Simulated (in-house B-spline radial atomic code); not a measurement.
# Db⁹⁺: excited configurations

How much energy does it take to promote electrons of Db⁹⁺ to other shells? Each configuration is solved by itself and compared with the reference.

Program: in-house B-spline radial atomic code version 1. Level of theory: Dirac-Hartree-Fock, average of configuration, Fermi nucleus, basis-set limit. These are calculated values, not measurements, unless marked.

**1. Starting point**

* element: dubnium (Z = 105)
* charge: +9
* electrons: 96
* configuration: [Rn] 5f10
* Hamiltonian: Dirac-Coulomb
* nucleus: Fermi, rms radius 5.960 fm

The outer shells:

[Rn] 5f10
```
[Rn] core
5f [↑↓][↑↓][↑↓][↑ ][↑ ][↑ ][↑ ]
```

The boxes draw the filling by Hund's rule, which heavy ions in jj coupling don't follow; these runs average over all states of the configuration.

Input settings:

```ini
Z = 105
electrons = 96.0
configuration = [Rn] 5f10
hamiltonian = dirac
method = hf
spin_polarised = False
nucleus = fermi
rms_radius = 5.959947587995139
mass_number = 268
atomic_mass = 268.125669
speed_of_light = 137.035999084
```

This reference run was done before. Its total energy is -39676.694237 hartree, and its levels are (the highest eight at most):

| orbital | occupation | energy (eV) | <r> (bohr) |
| --- | --- | --- | --- |
| 5p3/2 | 4 | -509.68 | 0.6079 |
| 5d3/2 | 4 | -365.29 | 0.6530 |
| 5d5/2 | 6 | -344.30 | 0.6777 |
| 6s1/2 | 2 | -232.27 | 1.059 |
| 6p1/2 | 2 | -195.26 | 1.123 |
| 5f5/2 | 4.28571 | -178.79 | 0.8058 |
| 5f7/2 | 5.71429 | -174.86 | 0.8216 |
| 6p3/2 | 4 | -163.04 | 1.293 |

**2. Configuration [Xe] 4f14 5d9 5f10 6s2 6p6 7s1**

Settings: those of step 1 with these lines changed.

```diff
@@ -2,3 +2,3 @@
 electrons = 96.0
-configuration = [Rn] 5f10
+configuration = [Xe] 4f14 5d9 5f10 6s2 6p6 7s1
 hamiltonian = dirac
```

Main fields of the result record, rounded:

```text
status: converged
scf [iteration, energy, orbital gradient]:
  - [1, -39617.6469589, 3.08]
  - [2, -39656.0071464, 0.967]
  - [3, -39666.8479643, 0.28]
  - [4, -39667.6653624, 0.0871]
  - [5, -39667.7432226, 0.027]
  - [6, -39667.7531977, 0.00868]
  - [7, -39667.7544895, 0.000393]
  - [8, -39667.7544914, 0.000105]
  - [9, -39667.7544915, 1.92e-06]
  - [10, -39667.7544915, 1.64e-07]
energy [hartree]: {"total": -39667.7544916, "kinetic": 53022.5798633, "nuclear": -105977.789195, "coulomb": 13873.7987746, "exact_exchange": -586.343934505}
breit [hartree]: {"gaunt": 68.88351, "retardation": -7.106776, "frequency_dependence": -1.901452}
qed [hartree]: {"self_energy": 62.12031, "uehling": -19.4765, "wichmann_kroll": 1.179312}
recoil [hartree]: 0.04231209
total_with_corrections [hartree]: -39564.0137757
orbitals [hartree, bohr; first row names the columns]:
  - ["name", "occ", "eps", "<r>"]
  - ["1s1/2", 2.0, -5961.0624, 0.01106]
  - ["2s1/2", 2.0, -1187.5882, 0.04546]
  - ["2p1/2", 2.0, -1150.5886, 0.035982]
  - ["2p3/2", 4.0, -872.1319, 0.048119]
  - ["3s1/2", 2.0, -320.38843, 0.11939]
  - ["3p1/2", 2.0, -303.24934, 0.1112]
  - ["3p3/2", 4.0, -236.38292, 0.13277]
  - ["3d3/2", 4.0, -210.14094, 0.11376]
  - ["3d5/2", 6.0, -197.91337, 0.11984]
  - ["4s1/2", 2.0, -94.306025, 0.25679]
  - ["4p1/2", 2.0, -86.173967, 0.25323]
  - ["4p3/2", 4.0, -67.420506, 0.2925]
  - ["4d3/2", 4.0, -54.754677, 0.28549]
  - ["4d5/2", 6.0, -51.515819, 0.29659]
  - ["5s1/2", 2.0, -27.892166, 0.51647]
  - ["5p1/2", 2.0, -24.310715, 0.52888]
  - ["5p3/2", 4.0, -19.199317, 0.60573]
  - ["4f5/2", 6.0, -34.876483, 0.2773]
  - ["4f7/2", 8.0, -33.963064, 0.28251]
  - ["5d3/2", 3.6, -13.918316, 0.64884]
  - ["5d5/2", 5.4, -13.139198, 0.6729]
  - ["5f5/2", 4.2857, -6.9817046, 0.79174]
  - ["5f7/2", 5.7143, -6.8313293, 0.80652]
  - ["6s1/2", 2.0, -8.868614, 1.0449]
  - ["6p1/2", 2.0, -7.4720988, 1.1064]
  - ["6p3/2", 4.0, -6.2368539, 1.2719]
  - ["7s1/2", 1.0, -3.87616, 2.0082]
sum_r [bohr^k]: {"-1": 1009.777, "1": 41.46248, "2": 34.781}
energy_minus_base [hartree]: 8.93974542
energy_minus_base_with_corrections [hartree]: 8.93926751
```

Run time: 0.81 s. Hardware: 1 thread, shared host.

energy_minus_base is the energy less that of the reference run.

Radial density 4πr²n(r) and radial functions P(r) = rR(r):

| r (bohr) | 4πr²n | 5d5/2 | 5f7/2 | 7s1/2 |
| --- | --- | --- | --- | --- |
| 0.00143 | 71.38 | 0.0001 | 0.0000 | 0.0750 |
| 0.00223 | 107.6 | 0.0003 | 0.0000 | 0.0883 |
| 0.00349 | 147.5 | 0.0010 | 0.0000 | 0.0954 |
| 0.00546 | 175.4 | 0.0036 | 0.0000 | 0.0868 |
| 0.00855 | 173.6 | 0.0119 | 0.0002 | 0.0498 |
| 0.0134 | 153.8 | 0.0370 | 0.0009 | -0.0233 |
| 0.0209 | 169.6 | 0.1041 | 0.0045 | -0.1094 |
| 0.0327 | 209.4 | 0.2543 | 0.0198 | -0.1309 |
| 0.0512 | 180.0 | 0.4872 | 0.0753 | 0.0052 |
| 0.0801 | 194.8 | 0.5910 | 0.2311 | 0.1860 |
| 0.125 | 182.4 | 0.1244 | 0.5139 | 0.0376 |
| 0.196 | 148.2 | -0.7322 | 0.6890 | -0.2631 |
| 0.307 | 121.6 | -0.4316 | 0.2138 | 0.1131 |
| 0.480 | 59.74 | 1.0725 | -0.8185 | 0.2861 |
| 0.750 | 42.01 | 1.2982 | -1.2354 | -0.4585 |
| 1.17 | 16.24 | 0.4270 | -0.7057 | -0.0776 |
| 1.84 | 2.674 | 0.0373 | -0.1569 | 0.8753 |
| 2.87 | 0.2287 | 0.0006 | -0.0097 | 0.4588 |
| 4.49 | 0.001144 | 0.0000 | -0.0001 | 0.0338 |
| 7.03 | 3.012e-08 | 0.0000 | 0.0000 | 0.0002 |

Clear maxima of the radial density (full grid of the record): 0.0068, 0.033, 0.10, 0.24 bohr.

X-ray form factor of the spherical density:

| sinθ/λ (1/Å) | f (electrons) |
| --- | --- |
| 0 | 96.000 |
| 0.1 | 93.541 |
| 0.2 | 87.229 |
| 0.3 | 79.214 |
| 0.4 | 71.187 |
| 0.6 | 57.827 |
| 0.8 | 48.404 |
| 1 | 41.586 |
| 1.4 | 31.967 |
| 1.8 | 25.053 |
| 2.5 | 17.150 |
| 4 | 11.023 |
| 6 | 6.479 |

**3. Configuration [Xe] 4f13 5d10 5f10 6s2 6p6 6g1**

Settings: those of step 2 with these lines changed.

```diff
@@ -2,3 +2,3 @@
 electrons = 96.0
-configuration = [Xe] 4f14 5d9 5f10 6s2 6p6 7s1
+configuration = [Xe] 4f13 5d10 5f10 6s2 6p6 6g1
 hamiltonian = dirac
```

Result record:

```text
status: converged
scf [iteration, energy, orbital gradient]:
  - [1, -39590.3505304, 3.08]
  - [2, -39631.6604226, 0.942]
  - [3, -39644.1368398, 0.276]
  - [4, -39645.0175034, 0.0983]
  - [5, -39645.1012044, 0.0314]
  - [6, -39645.1158467, 0.00976]
  - [7, -39645.1178724, 0.000614]
  - [8, -39645.1178774, 0.000123]
  - [9, -39645.1178776, 3.02e-06]
  - [10, -39645.1178776, 4.21e-07]
energy [hartree]: {"total": -39645.1178776, "kinetic": 53003.3773792, "nuclear": -105861.456485, "coulomb": 13796.9599657, "exact_exchange": -583.998737951}
breit [hartree]: {"gaunt": 68.89176, "retardation": -7.110529, "frequency_dependence": -1.902991}
qed [hartree]: {"self_energy": 62.12485, "uehling": -19.47657, "wichmann_kroll": 1.179326}
recoil [hartree]: 0.0423146
total_with_corrections [hartree]: -39541.3697136
orbitals [hartree, bohr; first row names the columns]:
  - ["name", "occ", "eps", "<r>"]
  - ["1s1/2", 2.0, -5962.1788, 0.01106]
  - ["2s1/2", 2.0, -1188.7871, 0.045462]
  - ["2p1/2", 2.0, -1151.7659, 0.035984]
  - ["2p3/2", 4.0, -873.34225, 0.048123]
  - ["3s1/2", 2.0, -321.70175, 0.11939]
  - ["3p1/2", 2.0, -304.55539, 0.11119]
  - ["3p3/2", 4.0, -237.68126, 0.13274]
  - ["3d3/2", 4.0, -211.4333, 0.11373]
  - ["3d5/2", 6.0, -199.20798, 0.1198]
  - ["4s1/2", 2.0, -95.324268, 0.25625]
  - ["4p1/2", 2.0, -87.193859, 0.25262]
  - ["4p3/2", 4.0, -68.317442, 0.29158]
  - ["4d3/2", 4.0, -55.654538, 0.28405]
  - ["4d5/2", 6.0, -52.385486, 0.29498]
  - ["5s1/2", 2.0, -28.35149, 0.51393]
  - ["5p1/2", 2.0, -24.776534, 0.52585]
  - ["5p3/2", 4.0, -19.585509, 0.60188]
  - ["4f5/2", 5.5714, -35.881267, 0.27496]
  - ["4f7/2", 7.4286, -34.955674, 0.28005]
  - ["5d3/2", 4.0, -14.231055, 0.64377]
  - ["5d5/2", 6.0, -13.433063, 0.66776]
  - ["5f5/2", 4.2857, -7.2491967, 0.78117]
  - ["5f7/2", 5.7143, -7.0935404, 0.79592]
  - ["6s1/2", 2.0, -9.0448465, 1.0411]
  - ["6p1/2", 2.0, -7.6507351, 1.1003]
  - ["6p3/2", 4.0, -6.4022799, 1.2623]
  - ["6g7/2", 0.44444, -1.5622105, 3.5043]
  - ["6g9/2", 0.55556, -1.5627266, 3.5105]
sum_r [bohr^k]: {"-1": 1008.669, "1": 43.05025, "2": 44.94907}
energy_minus_base [hartree]: 31.5763594
energy_minus_base_with_corrections [hartree]: 31.5833296
```

Wall time 0.94 s (1 thread, shared host).

**4. Configuration [Xe] 4f14 5d9 5f10 6s2 6p6 9p1**

Settings: those of step 3 with these lines changed.

```diff
@@ -2,3 +2,3 @@
 electrons = 96.0
-configuration = [Xe] 4f13 5d10 5f10 6s2 6p6 6g1
+configuration = [Xe] 4f14 5d9 5f10 6s2 6p6 9p1
 hamiltonian = dirac
```

Result record:

```text
status: converged
scf [iteration, energy, orbital gradient]:
  - [1, -39614.568641, 3.08]
  - [2, -39653.9521936, 0.865]
  - [3, -39664.3728149, 0.256]
  - [4, -39665.1797341, 0.0896]
  - [5, -39665.2578808, 0.0249]
  - [6, -39665.2679265, 0.00883]
  - [7, -39665.2692582, 0.000497]
  - [8, -39665.2692599, 0.000113]
  - [9, -39665.26926, 2.29e-06]
  - [10, -39665.26926, 2.02e-07]
energy [hartree]: {"total": -39665.26926, "kinetic": 53018.806702, "nuclear": -105942.905398, "coulomb": 13845.0633126, "exact_exchange": -586.233877048}
breit [hartree]: {"gaunt": 68.88091, "retardation": -7.106522, "frequency_dependence": -1.901736}
qed [hartree]: {"self_energy": 62.11517, "uehling": -19.47468, "wichmann_kroll": 1.179213}
recoil [hartree]: 0.04231267
total_with_corrections [hartree]: -39561.5345959
orbitals [hartree, bohr; first row names the columns]:
  - ["name", "occ", "eps", "<r>"]
  - ["1s1/2", 2.0, -5961.3784, 0.01106]
  - ["2s1/2", 2.0, -1187.8979, 0.04546]
  - ["2p1/2", 2.0, -1150.9007, 0.035982]
  - ["2p3/2", 4.0, -872.44291, 0.048119]
  - ["3s1/2", 2.0, -320.69474, 0.11939]
  - ["3p1/2", 2.0, -303.55759, 0.1112]
  - ["3p3/2", 4.0, -236.69076, 0.13277]
  - ["3d3/2", 4.0, -210.44919, 0.11376]
  - ["3d5/2", 6.0, -198.22151, 0.11984]
  - ["4s1/2", 2.0, -94.609636, 0.2568]
  - ["4p1/2", 2.0, -86.479775, 0.25322]
  - ["4p3/2", 4.0, -67.725728, 0.29249]
  - ["4d3/2", 4.0, -55.060128, 0.28548]
  - ["4d5/2", 6.0, -51.82112, 0.29658]
  - ["5s1/2", 2.0, -28.18964, 0.5165]
  - ["5p1/2", 2.0, -24.611428, 0.52879]
  - ["5p3/2", 4.0, -19.498083, 0.60553]
  - ["4f5/2", 6.0, -35.182175, 0.27728]
  - ["4f7/2", 8.0, -34.268714, 0.28249]
  - ["5d3/2", 3.6, -14.216292, 0.64859]
  - ["5d5/2", 5.4, -13.436498, 0.67261]
  - ["5f5/2", 4.2857, -7.2758943, 0.79051]
  - ["5f7/2", 5.7143, -7.1251311, 0.80517]
  - ["6s1/2", 2.0, -9.1439038, 1.044]
  - ["6p1/2", 2.0, -7.7519987, 1.1031]
  - ["6p3/2", 4.0, -6.5056483, 1.2636]
  - ["9p1/2", 0.33333, -1.4463759, 5.1482]
  - ["9p3/2", 0.66667, -1.3570515, 5.4905]
sum_r [bohr^k]: {"-1": 1009.445, "1": 44.77222, "2": 62.28116}
energy_minus_base [hartree]: 11.424977
energy_minus_base_with_corrections [hartree]: 11.4184473
```

It took 0.91 s on 1 thread, shared host.

**5. [Xe] 4f13 5d10 5f10 6s2 6p6 7f1**

Settings: those of step 4 with these lines changed.

```diff
@@ -2,3 +2,3 @@
 electrons = 96.0
-configuration = [Xe] 4f14 5d9 5f10 6s2 6p6 9p1
+configuration = [Xe] 4f13 5d10 5f10 6s2 6p6 7f1
 hamiltonian = dirac
```

Result record:

```text
status: converged
scf [iteration, energy, orbital gradient]:
  - [1, -39591.2122499, 3.08]
  - [2, -39632.2059684, 0.933]
  - [3, -39644.3695124, 0.27]
  - [4, -39645.2696385, 0.0938]
  - [5, -39645.3491568, 0.0286]
  - [6, -39645.3607496, 0.00895]
  - [7, -39645.3623321, 0.000486]
  - [8, -39645.3623354, 0.000109]
  - [9, -39645.3623355, 2.55e-06]
  - [10, -39645.3623355, 2.61e-07]
energy [hartree]: {"total": -39645.3623355, "kinetic": 53003.6572753, "nuclear": -105858.34954, "coulomb": 13793.3082294, "exact_exchange": -583.978300089}
breit [hartree]: {"gaunt": 68.89275, "retardation": -7.110686, "frequency_dependence": -1.903}
qed [hartree]: {"self_energy": 62.12489, "uehling": -19.47657, "wichmann_kroll": 1.179327}
recoil [hartree]: 0.04231582
total_with_corrections [hartree]: -39541.6133097
orbitals [hartree, bohr; first row names the columns]:
  - ["name", "occ", "eps", "<r>"]
  - ["1s1/2", 2.0, -5962.2085, 0.01106]
  - ["2s1/2", 2.0, -1188.817, 0.045462]
  - ["2p1/2", 2.0, -1151.7957, 0.035984]
  - ["2p3/2", 4.0, -873.37218, 0.048123]
  - ["3s1/2", 2.0, -321.73346, 0.11939]
  - ["3p1/2", 2.0, -304.58686, 0.1112]
  - ["3p3/2", 4.0, -237.71371, 0.13274]
  - ["3d3/2", 4.0, -211.46501, 0.11373]
  - ["3d5/2", 6.0, -199.23992, 0.1198]
  - ["4s1/2", 2.0, -95.362754, 0.25626]
  - ["4p1/2", 2.0, -87.232143, 0.25263]
  - ["4p3/2", 4.0, -68.357325, 0.29159]
  - ["4d3/2", 4.0, -55.693945, 0.28406]
  - ["4d5/2", 6.0, -52.425316, 0.295]
  - ["5s1/2", 2.0, -28.397578, 0.51394]
  - ["5p1/2", 2.0, -24.82264, 0.52587]
  - ["5p3/2", 4.0, -19.632105, 0.60185]
  - ["4f5/2", 5.5714, -35.920128, 0.27498]
  - ["4f7/2", 7.4286, -34.994759, 0.28007]
  - ["5d3/2", 4.0, -14.277, 0.64367]
  - ["5d5/2", 6.0, -13.478908, 0.66763]
  - ["5f5/2", 4.2857, -7.2919109, 0.78029]
  - ["5f7/2", 5.7143, -7.1360815, 0.79495]
  - ["6s1/2", 2.0, -9.0845647, 1.0402]
  - ["6p1/2", 2.0, -7.6882843, 1.099]
  - ["6p3/2", 4.0, -6.4353839, 1.2602]
  - ["7f5/2", 0.42857, -1.8109458, 3.6055]
  - ["7f7/2", 0.57143, -1.8017668, 3.6294]
sum_r [bohr^k]: {"-1": 1008.64, "1": 43.13867, "2": 44.85447}
energy_minus_base [hartree]: 31.3319015
energy_minus_base_with_corrections [hartree]: 31.3397334
```

Wall time 0.85 s (1 thread, shared host).

**6. Configuration [Xe] 4f13 5d10 5f10 6s2 6p6 10s1**

Settings: those of step 5 with these lines changed.

```diff
@@ -2,3 +2,3 @@
 electrons = 96.0
-configuration = [Xe] 4f13 5d10 5f10 6s2 6p6 7f1
+configuration = [Xe] 4f13 5d10 5f10 6s2 6p6 10s1
 hamiltonian = dirac
```

Result record:

```text
status: converged
scf [iteration, energy, orbital gradient]:
  - [1, -39589.9869572, 3.08]
  - [2, -39631.6164099, 0.94]
  - [3, -39643.6864847, 0.278]
  - [4, -39644.5881634, 0.0955]
  - [5, -39644.6699923, 0.0288]
  - [6, -39644.6814225, 0.00899]
  - [7, -39644.6829724, 0.000482]
  - [8, -39644.6829754, 0.000109]
  - [9, -39644.6829756, 2.72e-06]
  - [10, -39644.6829756, 2.66e-07]
energy [hartree]: {"total": -39644.6829756, "kinetic": 53003.2800954, "nuclear": -105843.524131, "coulomb": 13779.5141762, "exact_exchange": -583.953116074}
breit [hartree]: {"gaunt": 68.89374, "retardation": -7.110802, "frequency_dependence": -1.903011}
qed [hartree]: {"self_energy": 62.12591, "uehling": -19.47689, "wichmann_kroll": 1.179345}
recoil [hartree]: 0.0423144
total_with_corrections [hartree]: -39540.9323745
orbitals [hartree, bohr; first row names the columns]:
  - ["name", "occ", "eps", "<r>"]
  - ["1s1/2", 2.0, -5962.3529, 0.01106]
  - ["2s1/2", 2.0, -1188.9642, 0.045462]
  - ["2p1/2", 2.0, -1151.9421, 0.035984]
  - ["2p3/2", 4.0, -873.51927, 0.048123]
  - ["3s1/2", 2.0, -321.88238, 0.11939]
  - ["3p1/2", 2.0, -304.73541, 0.1112]
  - ["3p3/2", 4.0, -237.86228, 0.13274]
  - ["3d3/2", 4.0, -211.6134, 0.11373]
  - ["3d5/2", 6.0, -199.38836, 0.1198]
  - ["4s1/2", 2.0, -95.510559, 0.25626]
  - ["4p1/2", 2.0, -87.379621, 0.25262]
  - ["4p3/2", 4.0, -68.504391, 0.29159]
  - ["4d3/2", 4.0, -55.840921, 0.28406]
  - ["4d5/2", 6.0, -52.572193, 0.29499]
  - ["5s1/2", 2.0, -28.54274, 0.5139]
  - ["5p1/2", 2.0, -24.966986, 0.52583]
  - ["5p3/2", 4.0, -19.775598, 0.60181]
  - ["4f5/2", 5.5714, -36.06708, 0.27497]
  - ["4f7/2", 7.4286, -35.141656, 0.28006]
  - ["5d3/2", 4.0, -14.419628, 0.6436]
  - ["5d5/2", 6.0, -13.621311, 0.66754]
  - ["5f5/2", 4.2857, -7.4326302, 0.78003]
  - ["5f7/2", 5.7143, -7.276633, 0.79467]
  - ["6s1/2", 2.0, -9.2240264, 1.0394]
  - ["6p1/2", 2.0, -7.8254434, 1.0981]
  - ["6p3/2", 4.0, -6.5694378, 1.2586]
  - ["10s1/2", 1.0, -1.1260242, 6.7045]
sum_r [bohr^k]: {"-1": 1008.498, "1": 46.21039, "2": 80.01728}
energy_minus_base [hartree]: 32.0112614
energy_minus_base_with_corrections [hartree]: 32.0206687
```

It took 0.86 s on 1 thread, shared host.

**7. Run with [Xe] 4f14 5d10 5f10 6s2 6p5 10f1**

Settings: those of step 6 with these lines changed.

```diff
@@ -2,3 +2,3 @@
 electrons = 96.0
-configuration = [Xe] 4f13 5d10 5f10 6s2 6p6 10s1
+configuration = [Xe] 4f14 5d10 5f10 6s2 6p5 10f1
 hamiltonian = dirac
```

Result record:

```text
status: converged
scf [iteration, energy, orbital gradient]:
  - [1, -39623.9100538, 3.08]
  - [2, -39660.8445708, 0.905]
  - [3, -39670.2558939, 0.242]
  - [4, -39670.9732806, 0.0806]
  - [5, -39671.0451167, 0.0291]
  - [6, -39671.0537904, 0.00856]
  - [7, -39671.0548431, 0.000353]
  - [8, -39671.0548453, 9.76e-05]
  - [9, -39671.0548454, 3.03e-06]
  - [10, -39671.0548454, 3.95e-07]
energy [hartree]: {"total": -39671.0548454, "kinetic": 53022.140048, "nuclear": -105974.523996, "coulomb": 13868.943217, "exact_exchange": -587.614114799}
breit [hartree]: {"gaunt": 68.88006, "retardation": -7.106739, "frequency_dependence": -1.900675}
qed [hartree]: {"self_energy": 62.1096, "uehling": -19.47331, "wichmann_kroll": 1.17912}
recoil [hartree]: 0.04229943
total_with_corrections [hartree]: -39567.3244803
orbitals [hartree, bohr; first row names the columns]:
  - ["name", "occ", "eps", "<r>"]
  - ["1s1/2", 2.0, -5961.0545, 0.01106]
  - ["2s1/2", 2.0, -1187.5504, 0.04546]
  - ["2p1/2", 2.0, -1150.5543, 0.035982]
  - ["2p3/2", 4.0, -872.09572, 0.04812]
  - ["3s1/2", 2.0, -320.37238, 0.1194]
  - ["3p1/2", 2.0, -303.23166, 0.11121]
  - ["3p3/2", 4.0, -236.3714, 0.13278]
  - ["3d3/2", 4.0, -210.12727, 0.11376]
  - ["3d5/2", 6.0, -197.90127, 0.11984]
  - ["4s1/2", 2.0, -94.315086, 0.25683]
  - ["4p1/2", 2.0, -86.185721, 0.25326]
  - ["4p3/2", 4.0, -67.435981, 0.29257]
  - ["4d3/2", 4.0, -54.778506, 0.28526]
  - ["4d5/2", 6.0, -51.54092, 0.29634]
  - ["5s1/2", 2.0, -27.977768, 0.5177]
  - ["5p1/2", 2.0, -24.421041, 0.53073]
  - ["5p3/2", 4.0, -19.34418, 0.60847]
  - ["4f5/2", 6.0, -34.893422, 0.27744]
  - ["4f7/2", 8.0, -33.980575, 0.28265]
  - ["5d3/2", 4.0, -14.037222, 0.65176]
  - ["5d5/2", 6.0, -13.265865, 0.67643]
  - ["5f5/2", 4.2857, -7.1682511, 0.7998]
  - ["5f7/2", 5.7143, -7.0239528, 0.81509]
  - ["6s1/2", 2.0, -9.042039, 1.0506]
  - ["6p1/2", 1.6667, -7.7100598, 1.112]
  - ["6p3/2", 3.3333, -6.5015458, 1.2743]
  - ["10f5/2", 0.42857, -0.72294009, 9.8185]
  - ["10f7/2", 0.57143, -0.72038473, 9.8565]
sum_r [bohr^k]: {"-1": 1009.746, "1": 48.90322, "2": 137.9722}
energy_minus_base [hartree]: 5.63939162
energy_minus_base_with_corrections [hartree]: 5.62856294
```

It took 0.95 s on 1 thread, shared host.

**8. The excitation energies**

| net move | configuration | energy above the reference (eV) | with Breit, QED, recoil (eV) | largest <r> (bohr) |
| --- | --- | --- | --- | --- |
| 6p → 10f | [Xe] 4f14 5d10 5f10 6s2 6p5 10f1 | 153.46 | 153.16 | 9.86 |
| 5d → 7s | [Xe] 4f14 5d9 5f10 6s2 6p6 7s1 | 243.26 | 243.25 | 2.01 |
| 5d → 9p | [Xe] 4f14 5d9 5f10 6s2 6p6 9p1 | 310.89 | 310.71 | 5.49 |
| 4f → 7f | [Xe] 4f13 5d10 5f10 6s2 6p6 7f1 | 852.58 | 852.80 | 3.63 |
| 4f → 6g | [Xe] 4f13 5d10 5f10 6s2 6p6 6g1 | 859.24 | 859.43 | 3.51 |
| 4f → 10s | [Xe] 4f13 5d10 5f10 6s2 6p6 10s1 | 871.07 | 871.33 | 6.70 |

Quantum defects of the promoted electron, δ = n − ζ/√(−2ε) with ζ = 10 and ε its orbital energy in hartree:

| promotion | δ |
| --- | --- |
| 6p → 10f | 1.675 |
| 5d → 7s | 3.408 |
| 5d → 9p | 2.996 |
| 4f → 7f | 1.738 |
| 4f → 10s | 3.336 |

At the bottom stands 6p → 10f (153.46 eV), at the top 4f → 10s (871.07 eV). 5 of them lie more than 2 % above the ionisation threshold that Koopmans' theorem gives (163.04 eV), where such states can decay by emitting an electron. Two partly filled shells share a symmetry and can mix in the average, which may lower the energy, for: 6p → 10f; 4f → 7f; 4f → 6g; 4f → 10s. These are averages over configurations, without correlation, not spectroscopic levels.
